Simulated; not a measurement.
# La2SiF: a trial structure relaxed, part 3 of 3

Aim: relax a trial structure of La2SiF and see where it ends.

DFT PBE, scalar-relativistic, plane waves, PAW. Earlier steps stand in the parts before.

### 4 Final relaxation

The end of the coarse run is made exact in the group found at a tolerance of 0.06 Å and reduced to its primitive cell.

input.yaml

```yaml
crystal:
  lattice:
    - [-4.2494983279, 4.2494983279, 2.6727945184]
    - [4.2494983279, -4.2494983279, 2.6727945184]
    - [4.2494983279, 4.2494983279, -2.6727945184]
  atoms:
    - { symbol: La, position: [0.6715354564, 0.8284645436, 0.5] }
    - { symbol: La, position: [0.1715354564, 0.6715354564, 0.8430709127] }
    - { symbol: La, position: [0.3284645436, 0.1715354564, 0.5] }
    - { symbol: La, position: [0.8284645436, 0.3284645436, 0.1569290873] }
    - { symbol: Si, position: [0.0, 0.0, 0.0] }
    - { symbol: Si, position: [0.5, 0.5, 0.0] }
    - { symbol: F, position: [0.75, 0.25, 0.5] }
    - { symbol: F, position: [0.25, 0.75, 0.5] }
basis:
  ecutwfc: 420
kpoints:
  mp_grid: { grid: [8, 8, 8] }
hamiltonian:
  xc: pbe
scf:
  occupations: { method: gaussian, width: 0.1 }
output:
  forces: true
  stress: true
  eigenvalues: true
relax:
  adjacent_minimum: "off"
  f_tol: 0.01
  max_steps: 80
  cell: { stress_tol: 0.05 }
```

Started as:

```
$ dft run input.yaml --threads 1 --pin off --max-ram 2560MiB --backend cpu --events-out ev --progress --plain --runs-dir out
```

Log:

```text
Warning: RAYON_NUM_THREADS=1 ignored (pool sized by the plan → 1); use --threads N
Engine: dft, x86_64-unknown-linux-gnu
Pseudopotentials: kind: paw
Pseudopotential: La, paw, valence charge 11, recommended cutoff 420 eV (normal), La.paw
Pseudopotential: Si, paw, valence charge 4, recommended cutoff 420 eV (normal), Si.paw
Pseudopotential: F, paw, valence charge 7, recommended cutoff 420 eV (normal), F.paw
Functional definition: PBE
  parameter kappa = 0.804
  parameter beta = 0.06672455060314922
  exchange = pbe_x(kappa = kappa, mu = beta*pi^2/3)
  correlation = pbe_c(beta = beta)
Crystal: 8 atoms, lattice volume = 193.064 Å³
Basis set: ecut = 420 eV, 3733 PW (Γ), exchange–correlation on 90×90×90 points (8 copies of the dense FFT grid, shifted against one another)
Bands: 41, of which v1, the nominal top of the filled ones, is band 33 counted from 1 (32 counted from 0)
Symmetry: 16 space group operations
Space group: I4/mcm (ITA 140), of the structure as read, at distance tolerance 5.8e-5 Å
k-points: 59 of 512
Non-local potential: La, projectors of the file, l = 0: 3, l = 1: 2, l = 2: 2, l = 3: 3
Non-local potential: Si, projectors of the file, l = 0: 2, l = 1: 2, l = 2: 2
Non-local potential: F, projectors of the file, l = 0: 2, l = 1: 2, l = 2: 1
PAW form: soft (Blöchl's): semilocal exchange-correlation on the pseudo side does not see the compensation charge
PAW one-centre angular grid: La, 590 points (default); XC on 64 Gauss nodes
PAW one-centre angular grid: Si, 110 points (default); XC on 64 Gauss nodes
PAW one-centre angular grid: F, 110 points (default); XC on 64 Gauss nodes
Initial density: superposition of atomic densities (neutral atoms: chi_scale 0, normalization atom), corrected by the library's trained network
Initial wavefunctions: pseudopotential atomic-orbital guess
Functional: x = pbe(κ = 0.804, μ = 0.2195149727645171), c = pbe(β = 0.06672455060314922)
SCF iter   1: F=—  HF=-27892.941895 eV  |F-HF|=—  |Δ(HF+E_count)|=         —  Δρ=4.57e-3  dr2=4.06e-2  ethr=1.77e-3  ⟨swp⟩=6.2  Hψ=11670  notcnv=0
preconditioner: auto → Kerker (q_TF=auto, 2.281 Å⁻¹)  [metal: Δε(μ)=0.008 eV  Ē_g=10.947 eV  σ=0.100 eV  W_gap=0.05  n_scr=36 (ndim 8)  ℏωp=19.6 eV  f_vac=0.000  D(μ)=10.54/eV (n_scr^D=94)]
SCF iter   2: F=—  HF=-27892.941274 eV  |F-HF|=—  |Δ(HF+E_count)|=   6.21e-4  Δρ=2.87e-3  dr2=1.59e-2  ethr=6.15e-5  ⟨swp⟩=2.1  Hψ=4539  notcnv=0  defer=9
SCF iter   3: F=—  HF=-27892.942550 eV  |F-HF|=—  |Δ(HF+E_count)|=   1.28e-3  Δρ=1.67e-3  dr2=4.71e-3  ethr=2.41e-5  ⟨swp⟩=2.6  Hψ=4174  notcnv=0  defer=9
SCF iter   4: F=—  HF=-27892.942050 eV  |F-HF|=—  |Δ(HF+E_count)|=   4.99e-4  Δρ=3.82e-4  dr2=3.59e-4  ethr=7.14e-6  ⟨swp⟩=2.0  Hψ=3868  notcnv=0  defer=9
SCF iter   5: F=—  HF=-27892.942050 eV  |F-HF|=—  |Δ(HF+E_count)|=   5.26e-7  Δρ=1.22e-4  dr2=7.96e-5  ethr=5.44e-7  ⟨swp⟩=2.0  Hψ=4069  notcnv=0  defer=9
SCF iter   6: F=—  HF=-27892.942117 eV  |F-HF|=—  |Δ(HF+E_count)|=   6.69e-5  Δρ=4.37e-5  dr2=9.57e-6  ethr=1.21e-7  ⟨swp⟩=2.0  Hψ=2720  notcnv=0  defer=19
SCF iter   7: F=—  HF=-27892.942115 eV  |F-HF|=—  |Δ(HF+E_count)|=   1.55e-6  Δρ=1.34e-5  dr2=1.05e-6  ethr=1.45e-8  ⟨swp⟩=2.1  Hψ=2857  notcnv=0  defer=21
SCF iter   8: F=-27892.942115 eV  HF=-27892.942115 eV  |F-HF|=9.85e-9  |Δ(HF+E_count)|=   1.86e-7  Δρ=4.31e-6  dr2=6.08e-8  ethr=1.52e-10  ⟨swp⟩=12.6  Hψ=13506  notcnv=0
SCF 1 converged in 8 iterations: F = -27892.942115 eV  dr2 = 6.08e-8
relax step   1: F+E_penalty+E_count = -27892.94211509 eV  Δ(F+E_penalty+E_count) = +0.000e0 eV  max|allowed force component| = 8.393e-2 eV/Å  Δτ_max = 0.0000 Å  P = +0.355 GPa  Ω = 193.064 Å³  (8 SCF iters, dr2 threshold 1.00e-7 eV, accepted)
Crystal: 8 atoms, lattice volume = 200.240 Å³
Basis set: ecut = 420 eV, 3829 PW (Γ), exchange–correlation on 90×90×90 points (8 copies of the dense FFT grid, shifted against one another)
Initial density: handed on by an earlier stage of this run
Initial wavefunctions: those handed on with the density
iter 1 solved again at ethr=6.19e-4 eV; its pass at ethr=3.10e-3 eV (dr2=4.08e-1 eV) is discarded
SCF iter   1: F=—  HF=-27893.010273 eV  |F-HF|=—  |Δ(HF+E_count)|=         —  Δρ=9.23e-3  dr2=4.18e-1  ethr=6.19e-4  ⟨swp⟩=1.0  Hψ=15133  notcnv=0
preconditioner: auto → Kerker (q_TF=auto, 2.268 Å⁻¹)  [metal: Δε(μ)=0.004 eV  Ē_g=11.068 eV  σ=0.100 eV  W_gap=0.02  n_scr=36 (ndim 8)  ℏωp=19.3 eV  f_vac=0.000  D(μ)=10.11/eV (n_scr^D=90)]
SCF iter   2: F=—  HF=-27892.946437 eV  |F-HF|=—  |Δ(HF+E_count)|=   6.38e-2  Δρ=4.35e-3  dr2=1.37e-1  ethr=6.19e-4  ⟨swp⟩=2.1  Hψ=3253  notcnv=0
SCF iter   3: F=—  HF=-27892.918333 eV  |F-HF|=—  |Δ(HF+E_count)|=   2.81e-2  Δρ=2.42e-3  dr2=3.47e-2  ethr=2.08e-4  ⟨swp⟩=3.8  Hψ=4740  notcnv=0  defer=37
SCF iter   4: F=—  HF=-27892.909457 eV  |F-HF|=—  |Δ(HF+E_count)|=   8.88e-3  Δρ=9.88e-4  dr2=2.85e-3  ethr=5.26e-5  ⟨swp⟩=2.0  Hψ=3417  notcnv=0  defer=37
SCF iter   5: F=—  HF=-27892.908865 eV  |F-HF|=—  |Δ(HF+E_count)|=   5.92e-4  Δρ=2.17e-4  dr2=1.17e-4  ethr=4.32e-6  ⟨swp⟩=2.1  Hψ=4796  notcnv=0  defer=44
SCF iter   6: F=—  HF=-27892.909016 eV  |F-HF|=—  |Δ(HF+E_count)|=   1.52e-4  Δρ=7.34e-5  dr2=1.46e-5  ethr=1.78e-7  ⟨swp⟩=2.4  Hψ=4127  notcnv=0  defer=44
SCF iter   7: F=—  HF=-27892.909020 eV  |F-HF|=—  |Δ(HF+E_count)|=   3.08e-6  Δρ=1.87e-5  dr2=8.23e-7  ethr=2.22e-8  ⟨swp⟩=2.0  Hψ=3993  notcnv=0  defer=44
SCF iter   8: F=-27892.909020 eV  HF=-27892.909020 eV  |F-HF|=7.14e-9  |Δ(HF+E_count)|=   1.20e-7  Δρ=5.08e-6  dr2=7.17e-8  ethr=9.83e-10  ⟨swp⟩=14.4  Hψ=14760  notcnv=0
SCF 2 converged in 8 iterations: F = -27892.909020 eV  dr2 = 7.17e-8
relax step   2: F+E_penalty+E_count = -27892.90901969 eV  Δ(F+E_penalty+E_count) = +3.310e-2 eV  max|allowed force component| = 2.232e-1 eV/Å  Δτ_max = 0.0585 Å  P = -0.367 GPa  Ω = 200.240 Å³  energy of the carried Pulay correction = -5.594e-3 eV  (8 SCF iters, dr2 threshold 6.48e-7 eV, rejected (line search))
Crystal: 8 atoms, lattice volume = 195.538 Å³
Basis set: ecut = 420 eV, 3765 PW (Γ), exchange–correlation on 90×90×90 points (8 copies of the dense FFT grid, shifted against one another)
iter 1 solved again at ethr=2.69e-4 eV; its pass at ethr=3.10e-3 eV (dr2=1.78e-1 eV) is discarded
SCF iter   1: F=—  HF=-27892.992418 eV  |F-HF|=—  |Δ(HF+E_count)|=         —  Δρ=6.32e-3  dr2=1.80e-1  ethr=2.69e-4  ⟨swp⟩=1.2  Hψ=14557  notcnv=0
preconditioner: auto → Kerker (q_TF=auto, 2.277 Å⁻¹)  [metal: Δε(μ)=0.009 eV  Ē_g=10.875 eV  σ=0.100 eV  W_gap=0.05  n_scr=36 (ndim 8)  ℏωp=19.5 eV  f_vac=0.000  D(μ)=10.88/eV (n_scr^D=102)]
SCF iter   2: F=—  HF=-27892.964913 eV  |F-HF|=—  |Δ(HF+E_count)|=   2.75e-2  Δρ=2.97e-3  dr2=5.90e-2  ethr=2.69e-4  ⟨swp⟩=2.0  Hψ=2858  notcnv=0
SCF iter   3: F=—  HF=-27892.953324 eV  |F-HF|=—  |Δ(HF+E_count)|=   1.16e-2  Δρ=1.62e-3  dr2=1.67e-2  ethr=8.94e-5  ⟨swp⟩=2.8  Hψ=4616  notcnv=0  defer=3
SCF iter   4: F=—  HF=-27892.949021 eV  |F-HF|=—  |Δ(HF+E_count)|=   4.30e-3  Δρ=6.66e-4  dr2=1.37e-3  ethr=2.53e-5  ⟨swp⟩=2.0  Hψ=3333  notcnv=0  defer=8
SCF iter   5: F=—  HF=-27892.948729 eV  |F-HF|=—  |Δ(HF+E_count)|=   2.92e-4  Δρ=1.36e-4  dr2=4.55e-5  ethr=2.08e-6  ⟨swp⟩=2.1  Hψ=3856  notcnv=0  defer=10
SCF iter   6: F=—  HF=-27892.948816 eV  |F-HF|=—  |Δ(HF+E_count)|=   8.66e-5  Δρ=4.43e-5  dr2=5.12e-6  ethr=6.90e-8  ⟨swp⟩=2.0  Hψ=4312  notcnv=0  defer=10
SCF iter   7: F=—  HF=-27892.948831 eV  |F-HF|=—  |Δ(HF+E_count)|=   1.45e-5  Δρ=1.16e-5  dr2=3.37e-7  ethr=7.75e-9  ⟨swp⟩=2.1  Hψ=3952  notcnv=0  defer=30
SCF iter   8: F=—  HF=-27892.948831 eV  |F-HF|=—  |Δ(HF+E_count)|=   3.67e-8  Δρ=3.51e-6  dr2=3.38e-8  ethr=5.11e-10  ⟨swp⟩=2.4  Hψ=4120  notcnv=0  defer=30
SCF iter   9: F=—  HF=-27892.948831 eV  |F-HF|=—  |Δ(HF+E_count)|=  9.90e-10  Δρ=8.28e-7  dr2=1.69e-9  ethr=5.12e-11  ⟨swp⟩=2.0  Hψ=3968  notcnv=0  defer=30
SCF iter  10: F=—  HF=-27892.948831 eV  |F-HF|=—  |Δ(HF+E_count)|=  2.62e-10  Δρ=2.39e-7  dr2=1.21e-10  ethr=2.56e-12  ⟨swp⟩=2.0  Hψ=4350  notcnv=0  defer=30
SCF iter  11: F=-27892.948831 eV  HF=-27892.948831 eV  |F-HF|=2.55e-11  |Δ(HF+E_count)|=  4.73e-11  Δρ=5.48e-8  dr2=6.15e-12  ethr=1.00e-12  ⟨swp⟩=13.3  Hψ=13234  notcnv=0
SCF 3 converged in 11 iterations: F = -27892.948831 eV  dr2 = 6.15e-12
relax step   3: F+E_penalty+E_count = -27892.94883068 eV  Δ(F+E_penalty+E_count) = -6.716e-3 eV  max|allowed force component| = 2.935e-3 eV/Å  Δτ_max = 0.0176 Å  P = +0.112 GPa  Ω = 195.538 Å³  energy of the carried Pulay correction = -1.952e-3 eV  (11 SCF iters, accepted)
[... 11 lines left out ...]
relax step   4: F+E_penalty+E_count = -27892.95039953 eV  Δ(F+E_penalty+E_count) = -1.569e-3 eV  max|allowed force component| = 1.407e-2 eV/Å  Δτ_max = 0.0049 Å  P = +0.040 GPa  Ω = 196.685 Å³  energy of the carried Pulay correction = -2.848e-3 eV  (6 SCF iters, dr2 threshold 4.08e-7 eV, accepted)
[... 11 lines left out ...]
relax step   5: F+E_penalty+E_count = -27892.95082657 eV  Δ(F+E_penalty+E_count) = -4.270e-4 eV  max|allowed force component| = 5.949e-4 eV/Å  Δτ_max = 0.0003 Å  P = -0.007 GPa  Ω = 197.376 Å³  energy of the carried Pulay correction = -3.386e-3 eV  (7 SCF iters, dr2 threshold 1.21e-7 eV, accepted)
[... 10 lines left out ...]
relax step   6: F+E_penalty+E_count = -27892.95518792 eV  Δ(F+E_penalty+E_count) = -4.361e-3 eV  max|allowed force component| = 3.722e-4 eV/Å  Δτ_max = 0.0000 Å  P = +0.038 GPa  Ω = 197.376 Å³  stress off target by 9.23e-2 GPa  SCF on the basis re-selected at this cell (its energy is not comparable with the rows above)  (6 SCF iters)
[... 13 lines left out ...]
relax step   7: F+E_penalty+E_count = -27892.95503670 eV  Δ(F+E_penalty+E_count) = +1.512e-4 eV  max|allowed force component| = 3.587e-5 eV/Å  Δτ_max = 0.0013 Å  P = +0.010 GPa  Ω = 197.786 Å³  energy of the carried Pulay correction = -3.236e-4 eV  (7 SCF iters, dr2 threshold 2.13e-8 eV, accepted)
iter 1 solved again at ethr=6.82e-7 eV; its pass at ethr=3.10e-3 eV (dr2=4.50e-4 eV) is discarded
SCF iter   1: F=—  HF=-27892.955275 eV  |F-HF|=—  |Δ(HF+E_count)|=         —  Δρ=1.43e-5  dr2=5.27e-8  ethr=6.82e-7  ⟨swp⟩=5.1  Hψ=19642  notcnv=0
eigensolver tolerance schedule: the retry pair's looser diagonalisation over-reported the residual by 8546.52 of it (diagonalisation noise at an unbounded share of the residual, at the tolerance the schedule requests for it); recorded, not acted on — ethr = c·dr2/N_el stays at c = 1.0e-1
preconditioner: auto → Kerker (q_TF=auto, 2.272 Å⁻¹)  [metal: Δε(μ)=0.020 eV  Ē_g=10.936 eV  σ=0.100 eV  W_gap=0.11  n_scr=36 (ndim 8)  ℏωp=19.4 eV  f_vac=0.000  D(μ)=10.68/eV (n_scr^D=98)]
SCF iter   2: F=—  HF=-27892.955380 eV  |F-HF|=—  |Δ(HF+E_count)|=   1.05e-4  Δρ=6.73e-6  dr2=1.28e-8  ethr=7.98e-11  ⟨swp⟩=3.4  Hψ=5968  notcnv=0
SCF iter   3: F=—  HF=-27892.955380 eV  |F-HF|=—  |Δ(HF+E_count)|=   1.21e-7  Δρ=2.46e-6  dr2=1.42e-9  ethr=1.94e-11  ⟨swp⟩=2.0  Hψ=3359  notcnv=0
SCF iter   4: F=-27892.955380 eV  HF=-27892.955380 eV  |F-HF|=7.28e-12  |Δ(HF+E_count)|=   1.56e-8  Δρ=1.37e-7  dr2=4.83e-11  ethr=1.00e-12  ⟨swp⟩=5.9  Hψ=12481  notcnv=0
SCF 8 converged in 4 iterations: F = -27892.955380 eV  dr2 = 4.83e-11
relax step   8: F+E_penalty+E_count = -27892.95537991 eV  Δ(F+E_penalty+E_count) = -3.432e-4 eV  max|allowed force component| = 5.379e-5 eV/Å  Δτ_max = 0.0000 Å  P = +0.012 GPa  Ω = 197.786 Å³  stress off target by 2.30e-2 GPa  SCF on the basis re-selected at this cell (its energy is not comparable with the rows above)  (4 SCF iters)
basis re-selected at this cell: Δ(F+E_penalty+E_count) = -3.432e-4 eV, ΔP = +0.002 GPa vs the last step (what re-selecting the basis moved, of the pressure what is left beyond the Pulay correction that the steps carried, after the strain that the cell walked since its last selection, with what the two solves' SCF thresholds leave and, on support functions, any second-order correction that the steps lacked; it is no measure of the basis error at this ecutwfc). This SCF's stress stands 2.30e-2 GPa from its target on what of the cell is left free (relax.cell.stress_tol is 5.00e-2 GPa) and its largest allowed force component is 5.38e-5 eV/Å (relax.f_tol is 1.00e-2 eV/Å): within both
SCF converged after 4 iterations
Free energy (F): -27892.955380 eV
Harris-Foulkes:  -27892.955380 eV  (|F-HF|=7.28e-12)
Internal energy: -27892.901981 eV  (E = F + TS)
E sigma→0 (E₀):  -27892.928681 eV
Entropy (-TS):   -0.053399 eV (-6.675 meV/atom)
Fermi energy:    10.579266 eV
--- Per-component energies (eV) ---
  E_band       = -221.101038
  E_kinetic    = 1260.852730
  E_local      = -3176.074543  (includes V_loc(G=0)·N_el)
  E_nonlocal   = 584.193907
  E_hartree    = 1194.479760
  E_xc         = -825.175075
  E_vxc        = -885.612416  (∫ρ·V_xc dr)
  E_paw        = -23094.260663  (= ΣΔE_a)
  E_vpaw       = -393.424368  (= ΣTr[D̂ρ^β])
  E_aug_tail   = 0.004132  (compensation charges beyond the density's cutoff)
  E_ewald      = -3836.922230
  E_smearing   = -0.053399  (= −TS)
  E_closure    = 0.000000  (closes the sum)
  Σ components = -27892.955380   (vs F -27892.955380, Δ=0.00e0)
--- Forces (eV/Å), atoms counted from 1 ---
  atom   1  La    -0.00005379     0.00005379     0.00000000
  atom   2  La     0.00005379     0.00005379     0.00000000
  atom   3  La     0.00005379    -0.00005379     0.00000000
  atom   4  La    -0.00005379    -0.00005379     0.00000000
  atom   5  Si     0.00000000     0.00000000     0.00000000
  atom   6  Si    -0.00000000     0.00000000     0.00000000
  atom   7  F      0.00000000    -0.00000000     0.00000000
  atom   8  F      0.00000000    -0.00000000     0.00000000
  max |Σ_I F_I| component: 1.00e-18 eV/Å
--- Stress (GPa, compression-positive) ---
        0.005826       0.000000       0.000000
        0.000000       0.005826      -0.000000
        0.000000       0.000000       0.023032
  P = ⅓ Tr σ = 0.0116 GPa (0.116 kbar)
--- Band table (eV; the first three rows and the last of 59) ---
  k-point 0: bands = ["-22.7535", "-22.6017", "-22.4140", "-22.4140", "-16.1341", "-15.9324", "-7.0452", "-7.0452", "-6.8275", "-6.4741", "-6.4741", "-6.1394", "-6.0916", "-6.0669", "-6.0669", "-5.9966", "-5.7832", "-5.7423", "1.8722", "2.1185", "2.4940", "2.4940", "2.7302", "2.7302", "3.3759", "6.2760", "6.7914", "8.3273", "8.3273", "9.4491", "9.4491", "9.7739", "10.2640", "10.8971", "11.2456", "11.2456", "11.7086", "11.7120", "11.7639", "11.7639", "11.8786"]
  k-point 1: bands = ["-22.7474", "-22.6042", "-22.4182", "-22.4140", "-16.1332", "-15.9326", "-7.0454", "-7.0212", "-6.8147", "-6.4754", "-6.4663", "-6.2074", "-6.1432", "-6.0285", "-6.0095", "-5.9904", "-5.8040", "-5.7534", "1.9152", "2.1080", "2.4939", "2.5160", "2.6972", "2.7311", "3.3712", "6.2155", "6.8356", "8.1666", "8.4016", "9.3911", "9.4895", "9.9616", "10.2667", "10.6617", "11.1834", "11.2875", "11.5407", "11.6975", "11.7665", "11.8196", "11.8418"]
  k-point 2: bands = ["-22.7310", "-22.6118", "-22.4286", "-22.4141", "-16.1311", "-15.9333", "-7.0458", "-6.9575", "-6.7766", "-6.4928", "-6.4428", "-6.2879", "-6.2126", "-5.9975", "-5.9736", "-5.9473", "-5.8796", "-5.7602", "2.0213", "2.0868", "2.4933", "2.5703", "2.6170", "2.7330", "3.3586", "6.0863", "6.9523", "7.8154", "8.5492", "9.3163", "9.5825", "10.2889", "10.3436", "10.4804", "10.5911", "11.3919", "11.6775", "11.7042", "11.7901", "11.8205", "11.8474"]
  k-point 58: bands = ["-22.6308", "-22.6308", "-22.5297", "-22.4002", "-16.1220", "-15.9360", "-6.8811", "-6.8145", "-6.6321", "-6.6321", "-6.5442", "-6.2798", "-6.0697", "-6.0697", "-6.0643", "-6.0144", "-6.0144", "-5.8103", "1.9897", "2.4760", "2.5067", "2.5067", "2.6495", "2.6495", "3.2990", "5.6420", "7.4704", "7.6884", "7.6884", "9.6754", "10.2742", "10.3643", "10.3643", "10.7019", "10.7019", "10.8349", "11.0108", "11.0108", "11.4291", "11.5219", "11.8127"]
--- Relaxed structure (6 steps of the walk, 5 accepted, 2 SCFs on fresh bases) ---
  F+E_penalty+E_count = -27892.95537991 eV   max|allowed force component| = 5.379e-5 eV/Å   (the final SCF, on the basis selected at the relaxed cell)
  cell:  # Å, volume = 197.7861 Å³
    - [-4.253042778603017, 4.253042778603017, 2.733608872023776]
    - [4.253042778603017, -4.253042778603017, 2.733608872023776]
    - [4.253042778603017, 4.253042778603017, -2.733608872023776]
  atoms:
    - { symbol: La, position: [0.6695303973661696, 0.8304696026338303, 0.4999999999999999] }
    - { symbol: La, position: [0.16953039736616962, 0.6695303973661696, 0.8390607947323392] }
    - { symbol: La, position: [0.3304696026338303, 0.16953039736616962, 0.4999999999999999] }
    - { symbol: La, position: [0.8304696026338302, 0.3304696026338303, 0.16093920526766067] }
    - { symbol: Si, position: [-1.4351428685570863e-20, -6.378412749142595e-21, -2.072984143471347e-20] }
    - { symbol: Si, position: [0.49999999999999994, 0.49999999999999994, -2.0729841434713525e-20] }
    - { symbol: F, position: [0.75, 0.24999999999999997, 0.5] }
    - { symbol: F, position: [0.24999999999999997, 0.75, 0.5] }
```

It took 2.7 min on 1 thread of Intel Xeon 6975P-C (Granite Rapids), shared host; peak memory 0.72 GiB.

The steps of the relaxation:

```
step  energy from step 1 (eV/cell)  largest force component (eV/Å)  pressure (GPa)  volume (Å³)
   1                        0.0000                          0.0839            0.36       193.06
   2                        0.0331                          0.2232           -0.37       200.24
   3                       -0.0067                          0.0029            0.11       195.54
   4                       -0.0083                          0.0141            0.04       196.68
   5                       -0.0087                          0.0006           -0.01       197.38
   6                       -0.0131                          0.0004            0.04       197.38
   7                       -0.0129                          0.0000            0.01       197.79
   8                       -0.0133                          0.0001            0.01       197.79
```

Step 1 is the start. Steps 6, 8 each repeat the geometry before them on a plane-wave basis chosen anew, so the energy can jump there without any move. Step 2 was tried and not accepted.

Lengths and angles in the start's conventional setting:

|  | before | after | change |
| --- | --- | --- | --- |
| a (Å) | 8.499 | 8.506 | +0.1 % |
| b (Å) | 8.499 | 8.506 | +0.1 % |
| c (Å) | 5.346 | 5.467 | +2.3 % |
| volume (Å³/atom) | 24.13 | 24.72 | +2.4 % |
| shortest distance (Å) | 2.457 | 2.455 | -0.1 % |
| space group (0.01 Å) | I4/mcm | I4/mcm | same |

Forces and stress were held to the start's 16 operations: a distortion of lower symmetry was not tested.

### 5 What came out

What follows sums up all 3 parts. Changes of volume or cell count from the first structure of part 1.

```
                                                              quantity                                                                      value
                                symmetry at the end (tolerance 0.05 Å)                                               space group I4/mcm (No. 140)
                                                     conventional cell  a = 8.506 Å, b = 8.506 Å, c = 5.467 Å, α = 90.00°, β = 90.00°, γ = 90.00°
                                                                volume                                                              24.72 Å³/atom
energy over the elements (uncorrected; H, N, O, F and Cl as molecules)                                                              -1.22 eV/atom
                                                       gap on the mesh                                                               none (metal)
```

The space group I4/mcm (No. 140) is kept, and the volume per atom grows by 23.7 % from the first guess. A negative formation energy is needed for stability but isn't enough; other structures and compounds were not set against it here. No finished test with a distortion of lower symmetry is shown, so the end may be a saddle point. Spin-orbit coupling is left out for La.
